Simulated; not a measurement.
## Sc3TlB: convergence with smearing width

Input of the first run (smearing width 0.3 eV); the others differ in this setting and in those tied to it:

File input.yaml:

```yaml
crystal:
  lattice:
    - [4.52, 0.0, 0.0]
    - [0.0, 4.52, 0.0]
    - [0.0, 0.0, 4.52]
  atoms:
    - { symbol: Tl, position: [-0.000733, 0.003509, 0.004443] }
    - { symbol: Sc, position: [0.500806, 0.505231, 0.001423] }
    - { symbol: Sc, position: [0.493928, -0.007528, 0.513664] }
    - { symbol: Sc, position: [0.009411, 0.494677, 0.502513] }
    - { symbol: B, position: [0.500225, 0.507765, 0.495391] }
hamiltonian:
  xc: pbesol
  pseudopotentials: { kind: paw, source: jth, xc_functional: pbe }
kpoints:
  mp_grid: { grid: [4, 4, 4] }
scf:
  occupations: { method: methfessel_paxton, width: 0.3 }
output:
  forces: true
  stress: true
  eigenvalues: true
```

Potentials or basis: JTH PAW.

Launch:

```sh
$ dft run input.yaml --threads 2 --pin off --max-ram 5632MiB --backend cpu --events-out ev --progress --plain --runs-dir out
```

The cell isn't the ideal one: atoms moved at random, drawn with an rms of 0.05 Å.

Hardware: 2 threads of Arm Neoverse V2, with other jobs on the host.

Question: The values tried are 0.3 eV, 0.2 eV, 0.15 eV, 0.1 eV, 0.05 eV, 0.025 eV, 0.01 eV, 0.005 eV, loosest first. From which on does the largest force stay within 0.005 eV/Å of the tightest run that finished?

Answer: From 0.15 eV on.

```tsv
smearing width	energy less the tightest run, at zero smearing (meV/atom)	pressure (GPa)	largest force (eV/Å)	SCF cycles	CPU time (s)	peak memory (GiB)
0.3 eV	2.84	7.15	0.745	9	73	1.1
0.2 eV	1.30	7.17	0.768	10	74	1.1
0.15 eV	0.38	7.20	0.788	10	75	1.1
0.1 eV	-0.05	7.23	0.792	10	75	1.1
0.05 eV	-0.03	7.29	0.784	9	76	1.1
0.025 eV	-0.03	7.29	0.787	10	77	1.1
0.01 eV	-0.01	7.29	0.787	10	76	1.1
0.005 eV	0.00	7.29	0.787	9	72	1.1
```

Against the tightest run, the energy stays within 1 meV/atom from 0.15 eV on; the pressure stays within 0.1 GPa from 0.15 eV on. Narrower smearing needs a denser k mesh, so at a fixed mesh the narrowest width isn't the most accurate. The tightest run that finished is the yardstick and may itself not be fully converged.

The run has no spin-orbit coupling, so splittings on Tl are missing.
